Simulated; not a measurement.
# SiH₂Br (doublet): RPA-PBE over a scan of the distance Br1–H2 along a hydrogen transfer, cc-pVDZ

How well do these functionals follow the top wave-function level for SiH₂Br (doublet) over a scan of the distance Br1–H2 along a hydrogen transfer?

The runs use an electronic-structure code, Gaussian basis; cc-pVDZ, all electrons in the functionals, frozen cores in the correlation of double hybrids and RPA.

The runs, in order: RPA-PBE, at 1.321 Å; 1.421 Å; 1.536 Å; 1.652 Å; 1.767 Å; 1.883 Å; 1.999 Å; 2.114 Å; 2.230 Å.

10 further runs of the same task are left out: 8 that didn't finish, 2 set aside as unsound or not needed.

### Step 1. The system

The geometry derives from fragments relaxed apart (PBE0/def2-TZVP) and kept rigid, so it is no stationary point. A hydrogen atom is moved between rigid fragments. No spin-orbit coupling is included. The filled d shell of Br may be among the frozen orbitals whatever the setting's name suggests; the logs give the count.

4 atoms, charge 0, spin multiplicity 2.

Atoms are counted from 1 here; the program's logs count them from 0.

Bond lengths: Br1–H2 1.421 Å, Si3–H4 1.532 Å.

No dispersion term is added.

The geometry shown and the zero of energy belong to the point 1.421 Å. The yardstick, UCCSDT(Q), and other wave-function levels (R restricted, U unrestricted, valence and pair active spaces) come from earlier runs.

### Step 2. RPA-PBE, 1.321 Å

in.yaml reads:

```yaml
crystal:
  periodic: [false, false, false]
  atoms:
    - {symbol: Br, position_ang: [-2.264359, 0.369878, 0.000000]}
    - {symbol: H, position_ang: [-0.943359, 0.369878, 0.000000]}
    - {symbol: Si, position_ang: [1.405641, 0.369878, 0.000000]}
    - {symbol: H, position_ang: [1.802076, -1.109635, 0.000000]}
basis:
  gaussian: {orbitals: cc-pVDZ}
magnetization: {spin_polarized: true, initial_magnetization: 1}
hamiltonian: {xc: {name: PBE}}
correlation: {method: rpa, electrons: outside_noble_gas}
```

Launch:

```bash
$ dft run in.yaml --threads 1 --pin off --events-out ev --progress --plain --max-ram 2393MiB
```

Standard output:

```text
Functional definition: PBE
  name "PBE"
  cite "Perdew, Burke & Ernzerhof, Phys. Rev. Lett. 77, 3865 (1996) doi:10.1103/PhysRevLett.77.3865"
  parent pbe
  parameter kappa = 0.804
  parameter beta = 0.06672455060314922
  exchange = pbe_x(kappa = kappa, mu = beta*pi^2/3)
  correlation = pbe_c(beta = beta)
588 factors; integrals over basis functions are off by at most 1.3e-3 eV
mean field evaluation 1: about -77937.2489 eV, gradient 8.2e0 eV
mean field evaluation 2: about -77937.2444 eV, gradient 8.2e0 eV
mean field evaluation 4: about -77937.8113 eV, gradient 1.0e0 eV
mean field evaluation 8: about -77937.8199 eV, gradient 3.0e-2 eV
mean field evaluation 16: about -77937.8199 eV, gradient 7.5e-6 eV
mean field evaluation 32: about -77937.7186 eV, gradient 7.8e-2 eV
mean field evaluation 64: about -77937.8093 eV, gradient 4.0e-1 eV
mean field evaluation 96: about -77934.3675 eV, gradient 5.4e-1 eV
mean field evaluation 128: about -77937.7197 eV, gradient 1.7e-3 eV
mean field -77937.81990828 eV, -2864.1620534777 hartree, gradient 7.5e-6 eV, S^2 0.754049; 11 other end points of the search recorded, 0 dependent functions left out
19 core orbitals not correlated: weight in the atoms' cores, before any rotation towards them, 1.000 or more for the frozen orbitals, at most 0.000 for the correlated occupied ones
reference -77888.98301175 eV, -2862.3673306328 hartree; 7, 6 occupied and 29, 30 virtual orbitals, 588 factors
Total energy: -77899.01657354 eV, -2862.7360572278 hartree
```

Wall time 13 s (1 thread of Arm Neoverse V1, shared host).

From the report: ⟨S²⟩ of the determinant 0.754 (pure doublet: 0.75).

### Step 3. RPA-PBE, 1.421 Å

in.yaml reads:

```yaml
crystal:
  periodic: [false, false, false]
  atoms:
    - {symbol: Br, position_ang: [-2.289259, 0.369878, 0.000000]}
    - {symbol: H, position_ang: [-0.868659, 0.369878, 0.000000]}
    - {symbol: Si, position_ang: [1.380741, 0.369878, 0.000000]}
    - {symbol: H, position_ang: [1.777176, -1.109635, 0.000000]}
basis:
  gaussian: {orbitals: cc-pVDZ}
magnetization: {spin_polarized: true, initial_magnetization: 1}
hamiltonian: {xc: {name: PBE}}
correlation: {method: rpa, electrons: outside_noble_gas}
```

Same command.

Standard output:

```text
Functional definition: PBE
  name "PBE"
  cite "Perdew, Burke & Ernzerhof, Phys. Rev. Lett. 77, 3865 (1996) doi:10.1103/PhysRevLett.77.3865"
  parent pbe
  parameter kappa = 0.804
  parameter beta = 0.06672455060314922
  exchange = pbe_x(kappa = kappa, mu = beta*pi^2/3)
  correlation = pbe_c(beta = beta)
590 factors; integrals over basis functions are off by at most 1.3e-3 eV
mean field evaluation 1: about -77937.5458 eV, gradient 8.1e0 eV
mean field evaluation 2: about -77937.5417 eV, gradient 8.1e0 eV
mean field evaluation 4: about -77938.0980 eV, gradient 1.6e0 eV
mean field evaluation 8: about -77938.1172 eV, gradient 3.4e-2 eV
mean field evaluation 16: about -77938.1172 eV, gradient 8.8e-6 eV
mean field evaluation 32: about -77937.9638 eV, gradient 1.1e-1 eV
mean field evaluation 64: about -77934.6517 eV, gradient 3.8e-1 eV
mean field evaluation 96: about -77937.0186 eV, gradient 4.5e0 eV
mean field evaluation 128: about -77937.6986 eV, gradient 3.6e0 eV
mean field evaluation 160: about -77935.3205 eV, gradient 3.9e0 eV
mean field -77938.11717173 eV, -2864.1729777077 hartree, gradient 8.8e-6 eV, S^2 0.753983; 13 other end points of the search recorded, 0 dependent functions left out
19 core orbitals not correlated: weight in the atoms' cores, before any rotation towards them, 1.000 or more for the frozen orbitals, at most 0.000 for the correlated occupied ones
reference -77889.10376375 eV, -2862.3717681870 hartree; 7, 6 occupied and 29, 30 virtual orbitals, 590 factors
Total energy: -77899.22337694 eV, -2862.7436571124 hartree
```

It took 17 s on 1 thread of Arm Neoverse V1, shared host.

From the report: ⟨S²⟩ of the determinant 0.754 (pure doublet: 0.75).

### Step 4. RPA-PBE, 1.536 Å

in.yaml reads:

```yaml
crystal:
  periodic: [false, false, false]
  atoms:
    - {symbol: Br, position_ang: [-2.318109, 0.369878, 0.000000]}
    - {symbol: H, position_ang: [-0.782109, 0.369878, 0.000000]}
    - {symbol: Si, position_ang: [1.351891, 0.369878, 0.000000]}
    - {symbol: H, position_ang: [1.748326, -1.109635, 0.000000]}
basis:
  gaussian: {orbitals: cc-pVDZ}
magnetization: {spin_polarized: true, initial_magnetization: 1}
hamiltonian: {xc: {name: PBE}}
correlation: {method: rpa, electrons: outside_noble_gas}
```

Launched as before.

Standard output:

```text
Functional definition: PBE
  name "PBE"
  cite "Perdew, Burke & Ernzerhof, Phys. Rev. Lett. 77, 3865 (1996) doi:10.1103/PhysRevLett.77.3865"
  parent pbe
  parameter kappa = 0.804
  parameter beta = 0.06672455060314922
  exchange = pbe_x(kappa = kappa, mu = beta*pi^2/3)
  correlation = pbe_c(beta = beta)
588 factors; integrals over basis functions are off by at most 1.6e-3 eV
mean field evaluation 1: about -77937.5641 eV, gradient 8.4e0 eV
mean field evaluation 2: about -77937.5617 eV, gradient 8.4e0 eV
mean field evaluation 4: about -77938.0535 eV, gradient 3.7e0 eV
mean field evaluation 8: about -77938.1938 eV, gradient 9.5e-2 eV
mean field evaluation 16: about -77938.1939 eV, gradient 2.2e-5 eV
mean field evaluation 32: about -77935.9021 eV, gradient 1.9e0 eV
mean field evaluation 64: about -77938.0943 eV, gradient 8.3e-1 eV
mean field evaluation 96: about -77938.1375 eV, gradient 4.7e-1 eV
mean field evaluation 128: about -77929.9437 eV, gradient 1.7e1 eV
mean field evaluation 160: about -77935.6169 eV, gradient 3.5e0 eV
mean field -77938.19392673 eV, -2864.1757984021 hartree, gradient 7.5e-6 eV, S^2 0.754007; 12 other end points of the search recorded, 0 dependent functions left out
19 core orbitals not correlated: weight in the atoms' cores, before any rotation towards them, 1.000 or more for the frozen orbitals, at most 0.000 for the correlated occupied ones
reference -77888.95694009 eV, -2862.3663725170 hartree; 7, 6 occupied and 29, 30 virtual orbitals, 588 factors
Total energy: -77899.18823621 eV, -2862.7423657144 hartree
```

Run time: 15 s. Hardware: 1 thread of Arm Neoverse V1, shared host.

From the report: ⟨S²⟩ of the determinant 0.754 (pure doublet: 0.75).

From 1.421 Å: +0.035 eV.

### Step 5. RPA-PBE, 1.652 Å

in.yaml reads:

```yaml
crystal:
  periodic: [false, false, false]
  atoms:
    - {symbol: Br, position_ang: [-2.347109, 0.369878, 0.000000]}
    - {symbol: H, position_ang: [-0.695109, 0.369878, 0.000000]}
    - {symbol: Si, position_ang: [1.322891, 0.369878, 0.000000]}
    - {symbol: H, position_ang: [1.719326, -1.109635, 0.000000]}
basis:
  gaussian: {orbitals: cc-pVDZ}
magnetization: {spin_polarized: true, initial_magnetization: 1}
hamiltonian: {xc: {name: PBE}}
correlation: {method: rpa, electrons: outside_noble_gas}
```

The command is unchanged.

Standard output:

```text
Functional definition: PBE
  name "PBE"
  cite "Perdew, Burke & Ernzerhof, Phys. Rev. Lett. 77, 3865 (1996) doi:10.1103/PhysRevLett.77.3865"
  parent pbe
  parameter kappa = 0.804
  parameter beta = 0.06672455060314922
  exchange = pbe_x(kappa = kappa, mu = beta*pi^2/3)
  correlation = pbe_c(beta = beta)
588 factors; integrals over basis functions are off by at most 1.8e-3 eV
mean field evaluation 1: about -77937.3981 eV, gradient 9.0e0 eV
mean field evaluation 2: about -77937.3953 eV, gradient 9.0e0 eV
mean field evaluation 4: about -77937.8830 eV, gradient 4.8e0 eV
mean field evaluation 8: about -77938.1476 eV, gradient 1.6e-1 eV
mean field evaluation 16: about -77938.1478 eV, gradient 2.3e-5 eV
mean field evaluation 32: about -77935.9334 eV, gradient 2.0e0 eV
mean field evaluation 64: about -77938.1235 eV, gradient 8.5e-1 eV
mean field evaluation 96: about -77937.0608 eV, gradient 4.5e0 eV
mean field evaluation 128: about -77935.9334 eV, gradient 2.0e0 eV
mean field evaluation 160: about -77933.8156 eV, gradient 1.1e1 eV
mean field -77938.14783852 eV, -2864.1741046916 hartree, gradient 6.1e-6 eV, S^2 0.754223; 12 other end points of the search recorded, 0 dependent functions left out
19 core orbitals not correlated: weight in the atoms' cores, before any rotation towards them, 1.000 or more for the frozen orbitals, at most 0.000 for the correlated occupied ones
reference -77888.69594629 eV, -2862.3567811719 hartree; 7, 6 occupied and 29, 30 virtual orbitals, 588 factors
Total energy: -77899.04571241 eV, -2862.7371280613 hartree
```

Wall time 15 s (1 thread of Arm Neoverse V1, shared host).

From the report: ⟨S²⟩ of the determinant 0.754 (pure doublet: 0.75).

From 1.421 Å: +0.178 eV.

### Step 6. RPA-PBE, 1.767 Å

in.yaml reads:

```yaml
crystal:
  periodic: [false, false, false]
  atoms:
    - {symbol: Br, position_ang: [-2.375859, 0.369878, 0.000000]}
    - {symbol: H, position_ang: [-0.608859, 0.369878, 0.000000]}
    - {symbol: Si, position_ang: [1.294141, 0.369878, 0.000000]}
    - {symbol: H, position_ang: [1.690576, -1.109635, 0.000000]}
basis:
  gaussian: {orbitals: cc-pVDZ}
magnetization: {spin_polarized: true, initial_magnetization: 1}
hamiltonian: {xc: {name: PBE}}
correlation: {method: rpa, electrons: outside_noble_gas}
```

Same command.

Standard output:

```text
Functional definition: PBE
  name "PBE"
  cite "Perdew, Burke & Ernzerhof, Phys. Rev. Lett. 77, 3865 (1996) doi:10.1103/PhysRevLett.77.3865"
  parent pbe
  parameter kappa = 0.804
  parameter beta = 0.06672455060314922
  exchange = pbe_x(kappa = kappa, mu = beta*pi^2/3)
  correlation = pbe_c(beta = beta)
592 factors; integrals over basis functions are off by at most 1.7e-3 eV
mean field evaluation 1: about -77937.1555 eV, gradient 9.9e0 eV
mean field evaluation 2: about -77937.1534 eV, gradient 9.9e0 eV
mean field evaluation 4: about -77937.8317 eV, gradient 4.6e0 eV
mean field evaluation 8: about -77938.0793 eV, gradient 1.6e-1 eV
mean field evaluation 16: about -77938.0796 eV, gradient 7.2e-6 eV
mean field evaluation 32: about -77936.0514 eV, gradient 1.1e-6 eV
mean field evaluation 64: about -77938.0353 eV, gradient 1.6e0 eV
mean field evaluation 96: about -77918.9914 eV, gradient 2.9e1 eV
mean field evaluation 128: about -77934.9069 eV, gradient 6.7e0 eV
mean field evaluation 160: about -77917.2502 eV, gradient 3.1e1 eV
mean field evaluation 192: about -77933.1000 eV, gradient 9.3e0 eV
mean field -77938.07956705 eV, -2864.1715957614 hartree, gradient 7.1e-6 eV, S^2 0.754486; 12 other end points of the search recorded, 0 dependent functions left out
19 core orbitals not correlated: weight in the atoms' cores, before any rotation towards them, 1.000 or more for the frozen orbitals, at most 0.000 for the correlated occupied ones
reference -77888.46191905 eV, -2862.3481808295 hartree; 7, 6 occupied and 29, 30 virtual orbitals, 592 factors
Total energy: -77898.92173565 eV, -2862.7325719996 hartree
```

Wall time 16 s (1 thread of Arm Neoverse V1, shared host).

From the report: ⟨S²⟩ of the determinant 0.754 (pure doublet: 0.75).

From 1.421 Å: +0.302 eV.

(Continued in part 2 of 2.)
